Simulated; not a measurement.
# InH₂+ (triplet): correlated methods under varied settings at angle H2–In1–H3 = 91.9°

What do other methods and options give for InH₂+ (triplet) at this geometry, and how long do they take?

Program: an electronic-structure code, Gaussian basis. Level of theory: the settings change from run to run. These are calculated values, not measurements.

13 further runs of the same task are left out: 11 that didn't finish, 2 set aside as unsound or not needed.

## (1) What is computed

The geometry derives from a PBE0/def2-TZVP stationary point (not a proven minimum). One angle is set to the value named; bond lengths are kept. No spin-orbit coupling is included. Elements past krypton take def2 core potentials.

3 atoms, charge 1, spin multiplicity 3.

Atoms are counted from 1 here; the program's logs count them from 0.

Bond lengths: In1–H2 1.966 Å, In1–H3 1.966 Å. Angles: H2–In1–H3 91.9°.

As a file:

```
In    0.0000    0.0000   -0.0236
H     0.0000    1.4133    1.3436
H     0.0000   -1.4133    1.3436
```

## (2) BCCD on UHF/def2-mTZVP

Input file in.yaml:

```yaml
crystal:
  periodic: [false, false, false]
  atoms:
    - {symbol: In, position_ang: [0.000000, 0.000000, -0.023590]}
    - {symbol: H, position_ang: [0.000000, 1.413282, 1.343586]}
    - {symbol: H, position_ang: [0.000000, -1.413282, 1.343586]}
basis:
  gaussian: {orbitals: def2-mTZVP}
total_charge: 1
magnetization: {spin_polarized: true, initial_magnetization: 2}
correlation: {method: bccd, electrons: outside_noble_gas}
scf: {lower_state_search: full}
output: {forces: true}
```

On the command line:

```
dft run in.yaml --threads 1 --pin off --events-out ev --progress --plain --max-ram 2393MiB
```

What it wrote, cut to the lines that bear on the results:

```text
Functional definition: HF
  name "HF"
  cite "Fock, Z. Phys. 61, 126 (1930) doi:10.1007/BF01340294"
  parent pbe
[...]
509 factors; integrals over basis functions are off by at most 1.4e-4 eV
[...]
mean field -5170.40236223 eV, -190.0087821872 hartree, gradient 1.9e-6 eV, S^2 2.083939; 4 other end points of the search recorded, 0 dependent functions left out
9 core orbitals not correlated: weight in the atoms' cores, before any rotation towards them, 0.996 or more for the frozen orbitals, at most 0.004 for the correlated occupied ones
reference -5170.40236223 eV, -190.0087821872 hartree; 3, 1 occupied and 30, 32 virtual orbitals, 509 factors
second order -0.63833188 eV of doubles, -0.00000000 eV of singles
cycle   1  -0.85359521 eV  change   -2.2e-1 eV  update   5.7e-2
[...]
cycle  12  -1.06575246 eV  change   -3.6e-7 eV  update   9.1e-7
[...]
Total energy: -5171.46811469 eV, -190.0479478679 hartree
Atom 0 at     0.000000     0.000000    -0.023590 Å, force     0.000000    -0.000000    -0.805649 eV/Å
Atom 1 at     0.000000     1.413282     1.343586 Å, force    -0.000000     0.030842     0.402824 eV/Å
Atom 2 at     0.000000    -1.413282     1.343586 Å, force    -0.000000    -0.030842     0.402824 eV/Å
Dipole moment:     0.000000     0.000000     0.169359 e Å
```

It took 9.5 s on 1 thread of Intel Xeon at 2.50GHz, shared host.

From the report: ⟨S²⟩ of the determinant 2.084 (pure triplet: 2.00); correlation -1.0658 eV; largest double amplitude 0.11.

## (3) CASSCF(2,3)/def2-SVP

Input file in.yaml:

```yaml
crystal:
  periodic: [false, false, false]
  atoms:
    - {symbol: In, position_ang: [0.000000, 0.000000, -0.023590]}
    - {symbol: H, position_ang: [0.000000, 1.413282, 1.343586]}
    - {symbol: H, position_ang: [0.000000, -1.413282, 1.343586]}
basis:
  gaussian: {orbitals: def2-SVP}
total_charge: 1
magnetization: {spin_polarized: false, initial_magnetization: 2}
correlation: {active_space: {window: {electrons: 2, orbitals: 3}}}
accuracy: high
```

The command is unchanged.

What it wrote:

```text
Functional definition: HF
  name "HF"
  cite "Fock, Z. Phys. 61, 126 (1930) doi:10.1007/BF01340294"
  parent pbe
  exchange = exact_x
  correlation = 0
839 factors; integrals over basis functions are off by at most 1.9e-9 eV
mean field evaluation 1: about -5169.5524 eV, gradient 4.6e0 eV
mean field evaluation 2: about -5169.5592 eV, gradient 4.6e0 eV
mean field evaluation 4: about -5169.8589 eV, gradient 5.4e-1 eV
mean field evaluation 8: about -5169.8827 eV, gradient 2.0e-2 eV
mean field evaluation 16: about -5168.0615 eV, gradient 9.1e0 eV
mean field -5169.88266818 eV, -189.9896837832 hartree, gradient 5.3e-9 eV, S^2 2.000000; 2 other end points of the search recorded, 0 dependent functions left out
reference -5169.88266818 eV, -189.9896837832 hartree; 12, 10 occupied and 24, 26 virtual orbitals, 839 factors
state -5169.88266818 eV, -189.9896837832 hartree
Total energy: -5169.88266818 eV, -189.9896837832 hartree
```

Wall time 4.2 s (1 thread of Intel Xeon at 2.50GHz, shared host).

From the report: 9 determinants; active occupations 1.00, 1.00, 0.00. With so small a space the active step adds no correlation: the energy is the mean field's.

## (4) CISD/def2-TZVPP

Input file in.yaml:

```yaml
crystal:
  periodic: [false, false, false]
  atoms:
    - {symbol: In, position_ang: [0.000000, 0.000000, -0.023590]}
    - {symbol: H, position_ang: [0.000000, 1.413282, 1.343586]}
    - {symbol: H, position_ang: [0.000000, -1.413282, 1.343586]}
basis:
  gaussian: {orbitals: def2-TZVPP}
total_charge: 1
magnetization: {spin_polarized: false, initial_magnetization: 2}
hamiltonian: {pseudopotentials: {relativity: none}}
correlation: {active_space: {ras: {orbitals: [1, 2, 66], electrons: 4, max_holes: 2, max_particles: 2}, fixed_orbitals: true}}
output: {forces: true}
```

Same command.

What it wrote, cut to the lines that bear on the results:

```text
Functional definition: HF
  name "HF"
  cite "Fock, Z. Phys. 61, 126 (1930) doi:10.1007/BF01340294"
  parent pbe
[...]
631 factors; integrals over basis functions are off by at most 7.1e-4 eV
[...]
mean field -5170.06351245 eV, -189.9963296877 hartree, gradient 2.8e-6 eV, S^2 2.000000; 2 other end points of the search recorded, 0 dependent functions left out
reference -5170.06351245 eV, -189.9963296877 hartree; 12, 10 occupied and 66, 68 virtual orbitals, 631 factors
state -5171.82335803 eV, -190.0610028198 hartree
[...]
Total energy: -5171.82335803 eV, -190.0610028198 hartree
Atom 0 at     0.000000     0.000000    -0.023590 Å, force    -0.000000    -0.000000    -0.630614 eV/Å
Atom 1 at     0.000000     1.413282     1.343586 Å, force     0.000000    -0.082881     0.315307 eV/Å
Atom 2 at     0.000000    -1.413282     1.343586 Å, force     0.000000     0.082881     0.315307 eV/Å
Dipole moment:    -0.000000     0.000000     0.171856 e Å
```

Wall time 31 s (1 thread of Intel Xeon at 2.50GHz, shared host); peak memory 0.68 GiB.

From the report: 14,794 determinants.

## (5) BCCD on UHF/def2-mTZVP

Input file in.yaml:

```yaml
crystal:
  periodic: [false, false, false]
  atoms:
    - {symbol: In, position_ang: [0.000000, 0.000000, -0.023590]}
    - {symbol: H, position_ang: [0.000000, 1.413282, 1.343586]}
    - {symbol: H, position_ang: [0.000000, -1.413282, 1.343586]}
basis:
  gaussian: {orbitals: def2-mTZVP}
total_charge: 1
magnetization: {spin_polarized: true, initial_magnetization: 2}
correlation: {method: bccd, electrons: valence}
accuracy: high
output: {forces: true}
```

Same command.

What it wrote, cut to the lines that bear on the results:

```text
Functional definition: HF
  name "HF"
  cite "Fock, Z. Phys. 61, 126 (1930) doi:10.1007/BF01340294"
  parent pbe
[...]
898 factors; integrals over basis functions are off by at most 3.0e-9 eV
[...]
mean field -5170.40240500 eV, -190.0087837592 hartree, gradient 2.7e-8 eV, S^2 2.083940; 0 other end points of the search recorded, 0 dependent functions left out
4 core orbitals not correlated: weight in the atoms' cores, before any rotation towards them, 1.000 or more for the frozen orbitals, at most 0.000 for the correlated occupied ones
reference -5170.40240500 eV, -190.0087837592 hartree; 8, 6 occupied and 30, 32 virtual orbitals, 898 factors
second order -2.20237437 eV of doubles, -0.00000000 eV of singles
cycle   1  -2.41763671 eV  change   -2.2e-1 eV  update   6.5e-2
[...]
cycle  20  -2.67077741 eV  change   9.1e-10 eV  update   1.4e-9
[...]
Total energy: -5173.07318241 eV, -190.1069330186 hartree
Atom 0 at     0.000000     0.000000    -0.023590 Å, force     0.000000     0.000000    -0.734153 eV/Å
Atom 1 at     0.000000     1.413282     1.343586 Å, force     0.000000     0.004174     0.367076 eV/Å
Atom 2 at     0.000000    -1.413282     1.343586 Å, force    -0.000000    -0.004174     0.367076 eV/Å
Dipole moment:    -0.000000    -0.000000     0.177932 e Å
```

Wall time 23 s (1 thread of Intel Xeon at 2.50GHz, shared host); peak memory 0.28 GiB.

From the report: ⟨S²⟩ of the determinant 2.084 (pure triplet: 2.00); correlation -2.6708 eV; largest double amplitude 0.10.

## (6) All runs side by side

```tsv
level	correlated	functions	energy (eV)	time
BCCD on UHF/def2-mTZVP	outside noble gas	42	-5171.4681	9.5 s
CASSCF(2,3)/def2-SVP		36	-5169.8827	4.2 s
CISD/def2-TZVPP	outside noble gas	78	-5171.8234	31 s
BCCD on UHF/def2-mTZVP	valence	42	-5173.0732	23 s
```

## (7) What came out

| quantity | value |
| --- | --- |
| runs | 4 |
| quickest | CASSCF(2,3)/def2-SVP, 4.2 s |
| slowest | CISD/def2-TZVPP, 31 s |

In words: Total energies in different bases, with other cores or another treatment of relativity can't be set against each other. CISD/def2-TZVPP took 7 times as long as CASSCF(2,3)/def2-SVP; the jobs differ in more than the method.
